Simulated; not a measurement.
# GeAsH₃ (triplet): PBE, r2SCAN, PBE0, B3LYP, wB97M-V, B2PLYP over vertical spin and charge gaps, cc-pVTZ

How well do these functionals follow the top wave-function level for GeAsH₃ (triplet) over vertical spin and charge gaps?

Method: cc-pVTZ, all electrons in the functionals, frozen cores in the correlation of double hybrids and RPA; program: unnamed code, Gaussian basis.

Plan: PBE, r2SCAN, PBE0, B3LYP, wB97M-V, B2PLYP, at charge 0, triplet; charge 0, singlet; charge 0, quintet; charge 1, doublet; charge 1, quartet (not every functional at every point).

9 further runs of the same task are left out: 1 for a known fault of the program, 3 that didn't finish, 5 set aside as unsound or not needed. Runs told in other sessions of the task aren't counted.

## Step 1: The system

The geometry is a PBE0/def2-TZVP stationary point (not a proven minimum). No spin-orbit coupling is included. The filled d shell of Ge, As may be among the frozen orbitals whatever the setting's name suggests.

5 atoms, charge 0, spin multiplicity 3.

Atoms are counted from 1 here; the program's logs count them from 0.

Bond lengths: Ge1–As2 2.417 Å, Ge1–H3 1.540 Å, Ge1–H4 1.540 Å, Ge1–H5 1.540 Å. Angles: As2–Ge1–H3 110.3°, As2–Ge1–H4 110.3°, As2–Ge1–H5 110.3°, H3–Ge1–H4 108.7°, H3–Ge1–H5 108.7°, H4–Ge1–H5 108.7°.

No dispersion term is added; wB97M-V holds VV10 nonlocal correlation. B3LYP takes the VWN-RPA correlation.

The geometry shown and the zero of energy belong to the point charge 0, triplet. The yardstick, UCCSDT(Q), and other wave-function levels (R restricted, U unrestricted, valence and pair active spaces) come from earlier runs.

## Step 2: PBE, charge 0, triplet

Contents of in.yaml:

```yaml
crystal:
  periodic: [false, false, false]
  atoms:
    - {symbol: Ge, position_ang: [-1.191943, -0.008234, 0.002120]}
    - {symbol: As, position_ang: [1.225257, 0.008464, -0.002179]}
    - {symbol: H, position_ang: [-1.734783, 1.432476, 0.005020]}
    - {symbol: H, position_ang: [-1.717585, -0.735786, 1.252999]}
    - {symbol: H, position_ang: [-1.722058, -0.732435, -1.248816]}
basis:
  gaussian: {orbitals: cc-pVTZ}
magnetization: {spin_polarized: true, initial_magnetization: 2}
hamiltonian: {xc: {name: PBE}}
output: {orbitals: {seedname: orbitals}}
```

On the command line:

```
> dft run in.yaml --threads 2 --pin off --events-out ev --progress --plain --max-ram 24576MiB --backend cuda --devices 0, --max-vram 18GiB
```

The log of the run, shortened:

```text
Functional definition: PBE
  name "PBE"
  cite "Perdew, Burke & Ernzerhof, Phys. Rev. Lett. 77, 3865 (1996) doi:10.1103/PhysRevLett.77.3865"
  parent pbe
[...]
908 factors; their error is unknown
[...]
mean field -117391.55680075 eV, -4314.0601415724 hartree, gradient 3.3e-5 eV, S^2 2.004915; 0 other end points of the search recorded, 0 dependent functions left out
reference -117391.55683772 eV, -4314.0601429310 hartree; 35, 33 occupied and 93, 95 virtual orbitals, 908 factors
Total energy: -117391.55683772 eV, -4314.0601429310 hartree
```

Wall time 3.4 s (1 × H100 (card shared with other runs) with 2 threads of AMD EPYC 7R13, shared host); peak host memory 0.78 GiB.

From the report: ⟨S²⟩ of the determinant 2.005 (pure triplet: 2.00).

## Step 3: PBE, charge 0, singlet

Changes to in.yaml since step 2:

```diff
@@ -10,3 +10,3 @@
   gaussian: {orbitals: cc-pVTZ}
-magnetization: {spin_polarized: true, initial_magnetization: 2}
+magnetization: {spin_polarized: true, initial_magnetization: 0}
 hamiltonian: {xc: {name: PBE}}
```

On the command line:

```
> dft run in.yaml --threads 1 --pin off --events-out ev --progress --plain --max-ram 4096MiB --backend cpu
```

The log of the run, shortened:

```text
Functional definition: PBE
  name "PBE"
  cite "Perdew, Burke & Ernzerhof, Phys. Rev. Lett. 77, 3865 (1996) doi:10.1103/PhysRevLett.77.3865"
  parent pbe
[...]
908 factors; their error is unknown
[...]
mean field -117391.24132711 eV, -4314.0485481302 hartree, gradient 3.0e-7 eV, S^2 1.005638; 11 other end points of the search recorded, 0 dependent functions left out
reference -117391.24136314 eV, -4314.0485494539 hartree; 34, 34 occupied and 94, 94 virtual orbitals, 908 factors
Total energy: -117391.24136314 eV, -4314.0485494539 hartree
```

It took 89 s on 1 thread of AMD EPYC 7R13, shared host; peak memory 0.34 GiB.

From the report: ⟨S²⟩ of the determinant 1.006 (pure singlet: 0.00). The determinant of PBE (⟨S²⟩ 1.01) is far from a pure spin state, so its energy mixes those of several spin states; that is harmless only where they are near-degenerate.

From charge 0, triplet: +30.4 kJ/mol.

## Step 4: PBE, charge 0, quintet

Changes to in.yaml since step 3:

```diff
@@ -10,3 +10,3 @@
   gaussian: {orbitals: cc-pVTZ}
-magnetization: {spin_polarized: true, initial_magnetization: 0}
+magnetization: {spin_polarized: true, initial_magnetization: 4}
 hamiltonian: {xc: {name: PBE}}
```

On the command line:

```
> dft run in.yaml --threads 2 --pin off --events-out ev --progress --plain --max-ram 24576MiB --backend cuda --devices 0, --max-vram 18GiB
```

The log of the run, shortened:

```text
Functional definition: PBE
  name "PBE"
  cite "Perdew, Burke & Ernzerhof, Phys. Rev. Lett. 77, 3865 (1996) doi:10.1103/PhysRevLett.77.3865"
  parent pbe
[...]
908 factors; their error is unknown
[...]
mean field -117386.43185086 eV, -4313.8718031380 hartree, gradient 1.3e-5 eV, S^2 6.001938; 1 other end points of the search recorded, 0 dependent functions left out
reference -117386.43189028 eV, -4313.8718045864 hartree; 36, 32 occupied and 92, 96 virtual orbitals, 908 factors
Total energy: -117386.43189028 eV, -4313.8718045864 hartree
```

It took 5 s on 1 × H100 (card shared with other runs) with 2 threads of AMD EPYC 7R13, shared host; peak host memory 0.78 GiB.

From the report: ⟨S²⟩ of the determinant 6.002 (pure quintet: 6.00).

From charge 0, triplet: +494.5 kJ/mol.

## Step 5: PBE, charge 1, doublet

Changes to in.yaml since step 4:

```diff
@@ -10,3 +10,4 @@
   gaussian: {orbitals: cc-pVTZ}
-magnetization: {spin_polarized: true, initial_magnetization: 4}
+total_charge: 1
+magnetization: {spin_polarized: true, initial_magnetization: 1}
 hamiltonian: {xc: {name: PBE}}
```

Same command.

The log of the run, shortened:

```text
Functional definition: PBE
  name "PBE"
  cite "Perdew, Burke & Ernzerhof, Phys. Rev. Lett. 77, 3865 (1996) doi:10.1103/PhysRevLett.77.3865"
  parent pbe
[...]
908 factors; their error is unknown
[...]
mean field -117382.55389124 eV, -4313.7292907504 hartree, gradient 7.5e-6 eV, S^2 0.756630; 11 other end points of the search recorded, 0 dependent functions left out
reference -117382.55392991 eV, -4313.7292921715 hartree; 34, 33 occupied and 94, 95 virtual orbitals, 908 factors
Total energy: -117382.55392991 eV, -4313.7292921715 hartree
```

Wall time 11 s (1 × H100 (card shared with other runs) with 2 threads of AMD EPYC 7R13, shared host); peak host memory 0.8 GiB.

From the report: ⟨S²⟩ of the determinant 0.757 (pure doublet: 0.75).

From charge 0, triplet: +868.6 kJ/mol.

## Step 6: PBE, charge 1, quartet

Changes to in.yaml since step 5:

```diff
@@ -11,3 +11,3 @@
 total_charge: 1
-magnetization: {spin_polarized: true, initial_magnetization: 1}
+magnetization: {spin_polarized: true, initial_magnetization: 3}
 hamiltonian: {xc: {name: PBE}}
```

Same command.

The log of the run, shortened:

```text
Functional definition: PBE
  name "PBE"
  cite "Perdew, Burke & Ernzerhof, Phys. Rev. Lett. 77, 3865 (1996) doi:10.1103/PhysRevLett.77.3865"
  parent pbe
[...]
908 factors; their error is unknown
[...]
mean field -117381.89296957 eV, -4313.7050023270 hartree, gradient 2.2e-5 eV, S^2 3.751650; 4 other end points of the search recorded, 0 dependent functions left out
reference -117381.89301006 eV, -4313.7050038151 hartree; 35, 32 occupied and 93, 96 virtual orbitals, 908 factors
Total energy: -117381.89301006 eV, -4313.7050038151 hartree
```

Wall time 3.2 s (1 × H100 (card shared with other runs) with 2 threads of AMD EPYC 7R13, shared host); peak host memory 0.78 GiB.

From the report: ⟨S²⟩ of the determinant 3.752 (pure quartet: 3.75).

From charge 0, triplet: +932.4 kJ/mol.

## Step 7: r2SCAN, charge 0, triplet

Changes to in.yaml since step 6:

```diff
@@ -10,5 +10,3 @@
   gaussian: {orbitals: cc-pVTZ}
-total_charge: 1
-magnetization: {spin_polarized: true, initial_magnetization: 3}
-hamiltonian: {xc: {name: PBE}}
-output: {orbitals: {seedname: orbitals}}
+magnetization: {spin_polarized: true, initial_magnetization: 2}
+hamiltonian: {xc: {name: r2SCAN}}
```

Launched as before.

The log of the run, shortened:

```text
Functional definition: r2SCAN
  name "r2SCAN"
  cite "Furness, Kaplan, Ning, Perdew & Sun, J. Phys. Chem. Lett. 11, 8208 (2020) doi:10.1021/acs.jpclett.0c02405"
  cite "Furness, Kaplan, Ning, Perdew & Sun, J. Phys. Chem. Lett. 11, 9248 (2020) doi:10.1021/acs.jpclett.0c03077"
  parent r2scan
[...]
908 factors; their error is unknown
[...]
mean field -117409.03227368 eV, -4314.7023533575 hartree, gradient 3.6e-5 eV, S^2 2.009399; 0 other end points of the search recorded, 0 dependent functions left out
reference -117409.03228719 eV, -4314.7023538538 hartree; 35, 33 occupied and 93, 95 virtual orbitals, 908 factors
Total energy: -117409.03228719 eV, -4314.7023538538 hartree
```

Wall time 3.4 s (1 × H100 (card shared with other runs) with 2 threads of AMD EPYC 7R13, shared host); peak host memory 0.8 GiB.

From the report: ⟨S²⟩ of the determinant 2.009 (pure triplet: 2.00).

## Step 8: r2SCAN, charge 0, singlet

Changes to in.yaml since step 7:

```diff
@@ -10,3 +10,3 @@
   gaussian: {orbitals: cc-pVTZ}
-magnetization: {spin_polarized: true, initial_magnetization: 2}
+magnetization: {spin_polarized: true, initial_magnetization: 0}
 hamiltonian: {xc: {name: r2SCAN}}
```

On the command line:

```
> dft run in.yaml --threads 1 --pin off --events-out ev --progress --plain --max-ram 4096MiB --backend cpu
```

The log of the run, shortened:

```text
Functional definition: r2SCAN
  name "r2SCAN"
  cite "Furness, Kaplan, Ning, Perdew & Sun, J. Phys. Chem. Lett. 11, 8208 (2020) doi:10.1021/acs.jpclett.0c02405"
  cite "Furness, Kaplan, Ning, Perdew & Sun, J. Phys. Chem. Lett. 11, 9248 (2020) doi:10.1021/acs.jpclett.0c03077"
  parent r2scan
[...]
908 factors; their error is unknown
[...]
mean field -117408.73794897 eV, -4314.6915371239 hartree, gradient 9.1e-6 eV, S^2 1.012348; 7 other end points of the search recorded, 0 dependent functions left out
reference -117408.73796229 eV, -4314.6915376131 hartree; 34, 34 occupied and 94, 94 virtual orbitals, 908 factors
Total energy: -117408.73796229 eV, -4314.6915376131 hartree
```

Wall time 75 s (1 thread of AMD EPYC 7R13, shared host); peak memory 0.38 GiB.

From the report: ⟨S²⟩ of the determinant 1.012 (pure singlet: 0.00). The determinant of r2SCAN (⟨S²⟩ 1.01) is far from a pure spin state, so its energy mixes those of several spin states; that is harmless only where they are near-degenerate.

From charge 0, triplet: +28.4 kJ/mol.

## Step 9: r2SCAN, charge 0, quintet

Changes to in.yaml since step 8:

```diff
@@ -10,3 +10,3 @@
   gaussian: {orbitals: cc-pVTZ}
-magnetization: {spin_polarized: true, initial_magnetization: 0}
+magnetization: {spin_polarized: true, initial_magnetization: 4}
 hamiltonian: {xc: {name: r2SCAN}}
```

On the command line:

```
> dft run in.yaml --threads 2 --pin off --events-out ev --progress --plain --max-ram 24576MiB --backend cuda --devices 0, --max-vram 18GiB
```

The log of the run, shortened:

```text
Functional definition: r2SCAN
  name "r2SCAN"
  cite "Furness, Kaplan, Ning, Perdew & Sun, J. Phys. Chem. Lett. 11, 8208 (2020) doi:10.1021/acs.jpclett.0c02405"
  cite "Furness, Kaplan, Ning, Perdew & Sun, J. Phys. Chem. Lett. 11, 9248 (2020) doi:10.1021/acs.jpclett.0c03077"
  parent r2scan
[...]
908 factors; their error is unknown
[...]
mean field -117403.76995025 eV, -4314.5089665381 hartree, gradient 4.9e-5 eV, S^2 6.003664; 0 other end points of the search recorded, 0 dependent functions left out
reference -117403.76996451 eV, -4314.5089670623 hartree; 36, 32 occupied and 92, 96 virtual orbitals, 908 factors
Total energy: -117403.76996451 eV, -4314.5089670623 hartree
```

Run time: 2.4 s. Hardware: 1 × H100 (card shared with other runs) with 2 threads of AMD EPYC 7R13, shared host; peak host memory 0.81 GiB.

From the report: ⟨S²⟩ of the determinant 6.004 (pure quintet: 6.00).

From charge 0, triplet: +507.7 kJ/mol.

## Step 10: r2SCAN, charge 1, doublet

Changes to in.yaml since step 9:

```diff
@@ -10,3 +10,4 @@
   gaussian: {orbitals: cc-pVTZ}
-magnetization: {spin_polarized: true, initial_magnetization: 4}
+total_charge: 1
+magnetization: {spin_polarized: true, initial_magnetization: 1}
 hamiltonian: {xc: {name: r2SCAN}}
```

Same command.

The log of the run, shortened:

```text
Functional definition: r2SCAN
  name "r2SCAN"
  cite "Furness, Kaplan, Ning, Perdew & Sun, J. Phys. Chem. Lett. 11, 8208 (2020) doi:10.1021/acs.jpclett.0c02405"
  cite "Furness, Kaplan, Ning, Perdew & Sun, J. Phys. Chem. Lett. 11, 9248 (2020) doi:10.1021/acs.jpclett.0c03077"
  parent r2scan
[...]
908 factors; their error is unknown
[...]
mean field -117399.75721824 eV, -4314.3615013567 hartree, gradient 5.6e-6 eV, S^2 0.906632; 11 other end points of the search recorded, 0 dependent functions left out
reference -117399.75723256 eV, -4314.3615018829 hartree; 34, 33 occupied and 94, 95 virtual orbitals, 908 factors
Total energy: -117399.75723256 eV, -4314.3615018829 hartree
```

Wall time 19 s (1 × H100 (card shared with other runs) with 2 threads of AMD EPYC 7R13, shared host); peak host memory 0.83 GiB.

From the report: ⟨S²⟩ of the determinant 0.907 (pure doublet: 0.75).

From charge 0, triplet: +894.9 kJ/mol.

## Step 11: r2SCAN, charge 1, quartet

Changes to in.yaml since step 10:

```diff
@@ -11,3 +11,3 @@
 total_charge: 1
-magnetization: {spin_polarized: true, initial_magnetization: 1}
+magnetization: {spin_polarized: true, initial_magnetization: 3}
 hamiltonian: {xc: {name: r2SCAN}}
```

The command is unchanged.

The log of the run, shortened:

```text
Functional definition: r2SCAN
  name "r2SCAN"
  cite "Furness, Kaplan, Ning, Perdew & Sun, J. Phys. Chem. Lett. 11, 8208 (2020) doi:10.1021/acs.jpclett.0c02405"
  cite "Furness, Kaplan, Ning, Perdew & Sun, J. Phys. Chem. Lett. 11, 9248 (2020) doi:10.1021/acs.jpclett.0c03077"
  parent r2scan
[...]
908 factors; their error is unknown
[...]
mean field -117399.26105543 eV, -4314.3432677098 hartree, gradient 3.3e-5 eV, S^2 3.753430; 0 other end points of the search recorded, 0 dependent functions left out
reference -117399.26106999 eV, -4314.3432682450 hartree; 35, 32 occupied and 93, 96 virtual orbitals, 908 factors
Total energy: -117399.26106999 eV, -4314.3432682450 hartree
```

Run time: 3.4 s. Hardware: 1 × H100 (card shared with other runs) with 2 threads of AMD EPYC 7R13, shared host; peak host memory 0.8 GiB.

From the report: ⟨S²⟩ of the determinant 3.753 (pure quartet: 3.75).

From charge 0, triplet: +942.8 kJ/mol.

## Step 12: PBE0, charge 0, triplet

Changes to in.yaml since step 11:

```diff
@@ -10,4 +10,4 @@
   gaussian: {orbitals: cc-pVTZ}
-total_charge: 1
-magnetization: {spin_polarized: true, initial_magnetization: 3}
-hamiltonian: {xc: {name: r2SCAN}}
+magnetization: {spin_polarized: true, initial_magnetization: 2}
+hamiltonian: {xc: {name: PBE0}}
+output: {orbitals: {seedname: orbitals}}
```

Same command.

The log of the run, shortened:

```text
Functional definition: PBE0
  name "PBE0"
  cite "Adamo & Barone, J. Chem. Phys. 110, 6158 (1999) doi:10.1063/1.478522"
  cite "Perdew, Burke & Ernzerhof, Phys. Rev. Lett. 77, 3865 (1996) doi:10.1103/PhysRevLett.77.3865"
  parent pbe
[...]
1018 factors; their error is unknown
[...]
mean field -117394.98534589 eV, -4314.1861382822 hartree, gradient 2.3e-5 eV, S^2 2.006629; 0 other end points of the search recorded, 0 dependent functions left out
reference -117394.98537364 eV, -4314.1861393023 hartree; 35, 33 occupied and 93, 95 virtual orbitals, 1018 factors
Total energy: -117394.98537364 eV, -4314.1861393023 hartree
```

Wall time 4.1 s (1 × H100 (card shared with other runs) with 2 threads of AMD EPYC 7R13, shared host); peak host memory 0.79 GiB.

From the report: ⟨S²⟩ of the determinant 2.007 (pure triplet: 2.00).

(Continued in part 2 of 3.)
